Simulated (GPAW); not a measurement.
# CuAgO2 (P-1) in GPAW: equation of state

Aim: energy against volume of CuAgO2 in PBE, for its equilibrium volume and stiffness.

All numbers are computed with GPAW 26.7.0; they aren't measurements. Logs are shortened: lines on timing, memory, paths and dates and some standing lists are left out, and cuts for length are marked. The log counts tension as positive stress, the text compression.

## Step 1: Starting point

The typed cell holds 4 atoms: a = 2.932 Å, b = 3.910 Å, c = 4.486 Å, α = 73.89°, β = 71.42°, γ = 71.78°.

The cell comes from a database or a generator and needn't be the stable form of this composition.

## Step 2: Equation of state, PBE

File run.py:

```python
from ase import Atoms
from ase.eos import EquationOfState
from ase.io import Trajectory
from ase.units import GPa
from gpaw import GPAW, PW

atoms = Atoms(['Ag', 'Cu', 'O', 'O'],
              cell=[[2.932155, 0.0, 0.0],
                    [1.222766, 3.713995, 0.0],
                    [1.429226, 0.839984, 4.16862]],
              scaled_positions=[[0.0, 0.0, 0.0],
                                [0.5, 0.5, 0.5],
                                [0.830814, 0.662929, 0.716448],
                                [0.169186, 0.337071, 0.283552]],
              pbc=True)

traj = Trajectory('eos.traj', 'w')
volumes, energies = [], []
for x in [0.94, 0.96, 0.98, 1.0, 1.02, 1.04, 1.06]:
    a = atoms.copy()
    a.set_cell(atoms.cell * x**(1 / 3), scale_atoms=True)
    calc = GPAW(mode=PW(800),
                xc='PBE',
                kpts={'size': (10, 7, 7), 'gamma': True},
                occupations={'name': 'fermi-dirac', 'width': 0.05},
                nbands=36,
                convergence={'density': 1e-05, 'energy': 1e-05},
                maxiter=150,
                txt=f'eos-{x:.2f}.txt')
    a.calc = calc
    energies.append(a.get_potential_energy(force_consistent=True))
    volumes.append(a.get_volume())
    p = -a.get_stress()[:3].mean() / GPa
    calc.write(f'eos-{x:.2f}.gpw')
    traj.write(a)
    print(f'{x:.2f} {volumes[-1]:10.4f} A^3 {energies[-1]:14.6f} eV {p:9.3f} GPa', flush=True)

v0, e0, B = EquationOfState(volumes, energies, eos='birchmurnaghan').fit()
print(f'V0 = {v0:.4f} A^3, E0 = {e0:.6f} eV, B0 = {B / GPa:.2f} GPa')
```

Potentials or basis: GPAW PAW data sets (gpaw-data 1.2.1), pw.

Command:

```bash
$ OMP_NUM_THREADS=1 python run.py
```

Log:

```text
__  _  _
 | _ |_)|_||  |
 |__||  | ||/\| - 26.7.0

Input parameters:
  mode=PW(ecut=800.0),
  convergence={'density': 1e-05, 'energy': 1e-05},
  kpts=MonkhorstPack(size=(10, 7, 7), gamma=True),
  maxiter=150,
  nbands=36,
  occupations=Occupations(name='fermi-dirac', width=0.05),
  xc=XC(name='PBE')

Diagonalizing LCAO Hamiltonian
Converting LCAO to pw mode

                   O
               Cu

           O

       Ag

Atoms  # Å, Bohr magnetons
|   | symbol |        x |        y |        z |    initial magnetic moments |
|---|--------|----------|----------|----------|-----------------------------|
| 0 |     Ag | 0.000000 | 0.000000 | 0.000000 | ( 0.0000,  0.0000,  0.0000) |
| 1 |     Cu | 2.735076 | 2.230507 | 2.041761 | ( 0.0000,  0.0000,  0.0000) |
| 2 |      O | 4.183468 | 3.001373 | 2.925631 | ( 0.0000,  0.0000,  0.0000) |
| 3 |      O | 1.286685 | 1.459641 | 1.157891 | ( 0.0000,  0.0000,  0.0000) |

Unit cell  # Å
| periodic |        x |        y |        z |  lengths |    angles |
|----------|----------|----------|----------|----------|-----------|
|      yes | 2.872298 | 0.000000 | 0.000000 | 2.872298 | 73.890384 |
|      yes | 1.197805 | 3.638178 | 0.000000 | 3.830284 | 71.422600 |
|      yes | 1.400050 | 0.822837 | 4.083522 | 4.394582 | 71.776801 |

Number of symmetries: 2
Symmetry operations  # r_c * U_cc + t_c -> r_c
|   | kind |            matrix            |
|---|------|------------------------------|
| 0 |  E   |  1, 0, 0,  0, 1, 0,  0, 0, 1 |
| 1 |  i   | -1, 0, 0,  0,-1, 0,  0, 0,-1 |

BZ-sampling:
  Number of BZ points: 490
  Number of IBZ points: 246

  Monkhorst-Pack size: [10, 7, 7]
  Monkhorst-Pack shift: [0.05, 0.0, 0.0]

K-points  # in reciprocal-cell coordinates
|     |                                coordinates |     weight |
|-----|--------------------------------------------|------------|
|   0 | (  0.00000000,   0.00000000,   0.00000000) | 0.00204082 |
|   1 | (  0.00000000,   0.00000000,   0.14285714) | 0.00408163 |
|   2 | (  0.00000000,   0.00000000,   0.28571429) | 0.00408163 |
|   3 | (  0.00000000,   0.00000000,   0.42857143) | 0.00408163 |
|   4 | (  0.00000000,   0.14285714,  -0.42857143) | 0.00408163 |
|   5 | (  0.00000000,   0.14285714,  -0.28571429) | 0.00408163 |
|   6 | (  0.00000000,   0.14285714,  -0.14285714) | 0.00408163 |
|   7 | (  0.00000000,   0.14285714,   0.00000000) | 0.00408163 |
|   8 | (  0.00000000,   0.14285714,   0.14285714) | 0.00408163 |
|   9 | (  0.00000000,   0.14285714,   0.28571429) | 0.00408163 |
| ... |                                            |            |
| 245 | (  0.50000000,   0.42857143,   0.42857143) | 0.00408163 |

Plane wave coefficients: 2211
Cutoff: 800.0 eV

Spin-components: 1 (collinear spins)
Bands:           36
Projectors:      22
Spin-degeneracy: 2
Datatype:        complex128

Parallelization:
  kpt:    1
  domain: 1
  band:   1

Density:
  Valence electrons: 40.0
  Components: 1
  Grid points: [20 25 30]
  Charge: 0.0  # |e|

Potential:
  Grid points: [20 25 30]

species:
  Ag:
    name:    Silver
    Z:       47.0
    valence: 17
    core:    30
    charge:  0.0  # [|e|]
    compensation charges:
      type: gauss
      rc: 0.40  # [Å]
      lmax: 2
    cutoffs:
      filter: 2.35  # [Å]
      core: 2.19  # [Å]
    projectors
    | kind |    occ | energy [eV] | rcut [Å] |
    |------|--------|-------------|----------|
    |   5s |  1.000 |      -4.401 |    1.286 |
    |   4p |  6.000 |     -58.577 |    1.328 |
    |   5p |  0.000 |      -0.738 |    1.328 |
    |   4d | 10.000 |      -7.446 |    1.180 |
    |    s |        |      22.811 |    1.286 |
    |    d |        |      19.766 |    1.180 |

    Using partial waves for Ag as LCAO basis

  Cu:
    name:    Copper
    Z:       29.0
    valence: 11
    core:    18
    charge:  0.0  # [|e|]
    compensation charges:
      type: gauss
      rc: 0.33  # [Å]
      lmax: 2
    cutoffs:
      filter: 2.06  # [Å]
      core: 2.43  # [Å]
    projectors
    | kind |    occ | energy [eV] | rcut [Å] |
    |------|--------|-------------|----------|
    |   4s |  1.000 |      -4.609 |    1.164 |
    |   4p |  0.000 |      -0.698 |    1.164 |
    |   3d | 10.000 |      -5.039 |    1.058 |
    |    s |        |      22.603 |    1.164 |
    |    p |        |      26.513 |    1.164 |
    |    d |        |      22.172 |    1.058 |

    Using partial waves for Cu as LCAO basis

  O:
    name:    Oxygen
    Z:       8.0
    valence: 6
    core:    2
    charge:  0.0  # [|e|]
    compensation charges:
      type: gauss
      rc: 0.21  # [Å]
      lmax: 2
    cutoffs:
      filter: 1.17  # [Å]
      core: 0.83  # [Å]
    projectors
    | kind |    occ | energy [eV] | rcut [Å] |
    |------|--------|-------------|----------|
    |   2s |  2.000 |     -23.961 |    0.688 |
    |   2p |  4.000 |      -9.029 |    0.598 |
    |    s |        |       3.251 |    0.688 |
    |    p |        |      18.182 |    0.598 |
    |    d |        |       0.000 |    0.619 |

    Using partial waves for O as LCAO basis

Reference energy: -193700.982797  # eV

eigensolver:
  PPCG
  Converge bands: occupied
  niter=2

density mixing:
  MSR1-Mixer
  Pratt-step length: 0.05
  Maximum mixing coefficient: 0.75
  Old densities: 10
  SVD Regularization: 0.005
  Good broyden scale: 1.0
  Trust region scale: 1.0
  Backstep threshold: 4.0
  History deletion threshold: 6.0
  Fourier metric: weight=20.0, sigma=0.015

occupation numbers:
  Fermi-Dirac:
    width: 0.0500  # eV

poisson solver:
  ecut: 6400.0  # eV

xc functional:
  name: PBE with 2 nearest neighbor stencil

convergence criteria:
- Maximum integral of absolute [dens]ity change: 1e-05 electrons / valence electron
- Maximum [total energy] change in last 3 cyles: 1e-05 eV / valence electron
- Maximum integral of absolute [eigenst]ate change: 4e-08 eV^2 / valence electron
maximum number of iterations: 150

SCF iterations
|iter     | |      energy | eigst |  dens |
|---------|-|-------------|-------|-------|
|iter:   1| |  -24.668453 | +0.19 |       |
|iter:   2| |  -21.012881 | -1.75 | -0.95 |
|iter:   3| |  -17.671711 | -1.51 | -1.06 |
|iter:   4| |  -17.590428 | -2.69 | -1.52 |
|iter:   5| |  -17.472051 | -3.30 | -1.57 |
|iter:   6| |  -17.439383 | -3.30 | -1.78 |
|iter:   7| |  -17.431405 | -3.97 | -2.27 |
|iter:   8| |  -17.431471 | -5.62 | -3.07 |
|iter:   9| |  -17.431451c| -5.95 | -3.27 |
|iter:  10| |  -17.431446c| -7.75c| -4.21 |
|iter:  11| |  -17.431445c| -7.69c| -4.79 |
|iter:  12| |  -17.431445c| -8.37c| -5.32c|

Converged in 12 steps
Energy contributions relative to reference atoms: (reference = -193700.982797)

Energy contributions:
  Kinetic:          17.774389
  Coulomb:         -19.026526
  Zero:              0.609385
  External:          0.000000
  Xc:              -16.786418
  Entropy:          -0.004550
  Spinorbit:         0.000000
  ----------------------------
  Free energy:     -17.433720
  Extrapolated:    -17.431445

dipole moment: (-16.801490, -13.701937, -12.542475)  # |e|*Ang

Fermi level: 6.914
Eigenvalues  # (at kpt = [0.000, 0.000, 0.000])
| band index |      eig [eV] | occ [0-2] |
|------------|---------------|-----------|
|          0 |       -47.337 |     2.000 |
|        ... |               |           |
|         11 |         3.974 |     2.000 |
|         12 |         4.099 |     2.000 |
|         13 |         4.186 |     2.000 |
|         14 |         4.342 |     2.000 |
|         15 |         4.502 |     2.000 |
|         16 |         4.716 |     2.000 |
[... 8 lines left out ...]
|         25 |        21.320 |     0.000 |
|         26 |        22.232 |     0.000 |
|        ... |               |           |
|         35 |        33.098 |     0.000 |

No gap
No difference between direct/indirect transitions

Stress tensor  # eV/Ang^3
|         x |         y |         z |
|-----------|-----------|-----------|
| -0.101616 | -0.000591 |  0.009415 |
| -0.000591 | -0.093160 | -0.028972 |
|  0.009415 | -0.028972 | -0.142432 |

# Writing to eos-0.94.gpw (mode='')
```

stdout:

```text
0.94    42.6725 A^3     -17.433720 eV    18.009 GPa
0.96    43.5805 A^3     -17.524984 eV    13.541 GPa
0.98    44.4884 A^3     -17.592360 eV     9.560 GPa
1.00    45.3963 A^3     -17.638418 eV     6.013 GPa
1.02    46.3042 A^3     -17.665438 eV     2.850 GPa
1.04    47.2122 A^3     -17.675482 eV     0.031 GPa
1.06    48.1201 A^3     -17.670382 eV    -2.481 GPa
V0 = 47.3442 A^3, E0 = -17.675648 eV, B0 = 137.09 GPa
```

eos-0.96.txt:

```text
SCF iterations
|iter     | |      energy | eigst |  dens |
|---------|-|-------------|-------|-------|
|iter:   1| |  -24.785335 | +0.18 |       |
|iter:   2| |  -21.071622 | -1.75 | -0.95 |
|iter:   3| |  -17.767350 | -1.52 | -1.06 |
|iter:   4| |  -17.685297 | -2.67 | -1.51 |
|iter:   5| |  -17.564858 | -3.30 | -1.57 |
[... 45 lines left out ...]
|         26 |        21.762 |     0.000 |
|         27 |        22.100 |     0.000 |
|        ... |               |           |
|         35 |        32.511 |     0.000 |

No gap
No difference between direct/indirect transitions

Stress tensor  # eV/Ang^3
|         x |         y |         z |
|-----------|-----------|-----------|
| -0.067548 | -0.000072 |  0.009337 |
| -0.000072 | -0.068353 | -0.020351 |
|  0.009337 | -0.020351 | -0.117651 |

# Writing to eos-0.96.gpw (mode='')
```

It took 50 min on 1 thread of Arm Neoverse V1, shared host; peak memory 1.2 GiB.

Results:

```yaml
Equilibrium_volume: 11.84 Å³/atom
Bulk_modulus_at_fixed_shape_and_positions: 137 GPa
Pressure_derivative_of_the_bulk_modulus: 4.9
```

Energy against volume, from the lowest point:
```csv
volume (Å³/atom),energy (meV/atom)
10.668,60.44
10.895,37.62
11.122,20.78
11.349,9.27
11.576,2.51
11.803,0.00
12.030,1.28
```

